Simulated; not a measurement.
# LuSb (Fm-3m): charge-density difference against the sublattices in Python

The task is a charge-density difference against the sublattices, for LuSb (Fm-3m).

Computed with an electronic-structure code through its Python package. Level of theory: DFT PBEsol, plane waves, PAW.

### 1 The system

The structure is cubic, space group Fm-3m (No. 225). Conventional cell: a = 6.079 Å, b = 6.079 Å, c = 6.079 Å, α = 90.00°, β = 90.00°, γ = 90.00°. Lu (site symmetry m-3m) has 6 Sb at 3.04 Å as nearest neighbours. Around Sb (site symmetry m-3m) lie 6 Lu at 3.04 Å.

No structure file is read: the coordinates are typed or built in the script.

### 2 Script

Input file drho.py:

```python
"""Density of LuSb less that of its sublattices."""

import warnings

import dft as az
import numpy as np

params = {
    "occupations": "methfessel_paxton",
    "xc": "PBEsol",
    "ecut": 460,
    "kgrid": (8, 8, 8),
}

vectors0 = np.array([
    [0.0, 3.039331, 3.039331],
    [3.039331, 0.0, 3.039331],
    [3.039331, 3.039331, 0.0],
])
sites = [
    ("Lu", (0.0, 0.0, 0.0)),
    ("Sb", (0.5, 0.5, 0.5)),
]


def crystal_on(cell):
    crystal = az.Crystal(lattice=az.Lattice.of(cell))
    for symbol, position in sites:
        crystal = crystal.atom(symbol, position)
    return crystal


def main() -> None:
    warnings.simplefilter("ignore", az.DeckWarning)

    # same cell, cutoff and mesh for the crystal and its parts
    def solve(crystal):
        return (
            crystal.calculation()
            .occupations(params["occupations"])
            .functional(params["xc"])
            .basis(params["ecut"], grid_basis="typed")
            .kpoints(*params["kgrid"])
            .density()
            .run(threads=1)
        )


    whole = solve(crystal_on(vectors0))
    difference = whole.density().channels[0].density_e_per_ang3.copy()
    binding = whole.report["free_energy_ev"]
    for element in ["Lu", "Sb"]:
        part = az.Crystal(lattice=az.Lattice.of(vectors0))
        for symbol, position in sites:
            if symbol == element:
                part = part.atom(symbol, position)
        alone = solve(part)
        difference -= alone.density().channels[0].density_e_per_ang3
        binding -= alone.report["free_energy_ev"]
        print(f"{element} sublattice: {alone.report['n_electrons']:g} electrons, {alone.report['n_iterations']} iterations")

    voxel = abs(np.linalg.det(vectors0)) / difference.size
    print(f"energy of the crystal less its unpolarised sublattices: {binding / len(sites):.4f} eV/atom")
    print(f"net charge of the difference {difference.sum() * voxel:.5f} e, charge rearranged {0.5 * np.abs(difference).sum() * voxel:.3f} e")
    print(f"extremes {difference.min():.4f} and {difference.max():.4f} e/A^3")
    for (symbol, position) in sites:
        index = tuple(int(round(p * n)) % n for p, n in zip(position, difference.shape))
        print(f"  change of the pseudo-density at the grid point nearest {symbol}: {difference[index]:+.4f} e/A^3")
    profile = difference.mean(axis=(0, 1))
    print("planar mean along the third vector:", np.round(profile[:: max(len(profile) // 12, 1)], 4))


if __name__ == "__main__":
    main()
```

### 3 Running it

The run is started by

```bash
$ python drho.py
```

The program printed:

```text
Lu sublattice: 25 electrons, 9 iterations
Sb sublattice: 15 electrons, 5 iterations
energy of the crystal less its unpolarised sublattices: -2.7751 eV/atom
net charge of the difference 0.00000 e, charge rearranged 0.593 e
extremes -0.1047 and 0.0990 e/A^3
  change of the pseudo-density at the grid point nearest Lu: -0.1047 e/A^3
  change of the pseudo-density at the grid point nearest Sb: +0.0990 e/A^3
planar mean along the third vector: [-0.0144 -0.0091  0.0004  0.0068  0.0081  0.0045 -0.0002 -0.0021 -0.0024
 -0.0021 -0.0002  0.0045  0.0081  0.0068  0.0004 -0.0091]
```

It took 5.8 s on 1 thread of Arm Neoverse V2, shared host; peak memory 0.41 GiB.

### 4 The engine's runs

The 3 runs, in the order started:

| run | system | energy (eV/atom) | volume (Å³/atom) | SCF cycles | CPU time (s) |
| --- | --- | --- | --- | --- | --- |
| 1 | LuSb (2 atoms) | -10510.8021 | 28.08 | 6 | 2 |
| 2 | Lu (1 atom) | -14609.9374 | 56.15 | 9 | 2 |
| 3 | Sb (1 atom) | -6406.1165 | 56.15 | 5 | 0.81 |

Energies are free energies F = E - TS of the smeared occupations. Totals carry meaning only in balanced differences at one level of theory.

### 5 What came out

| quantity | value |
| --- | --- |
| crystal less its sublattices | -2.7751 eV/atom |
| runs compared | 3 |

All 3 runs converged (5 to 9 cycles). What to keep in mind:
- For a metal this k-point mesh is coarse: on a finer one energies can move by several to tens of meV an atom and pressures by half a GPa or more, differences at one mesh by less.
- The fields are valence quantities on the plane-wave grid; their values near the nuclei depend on the potentials.
- This cell is a computed structure, which may not be the phase found in nature.
- Charge moved counts every rearrangement, bonding and polarisation too, and is no transfer between atoms; the bare sublattices are artificial references.
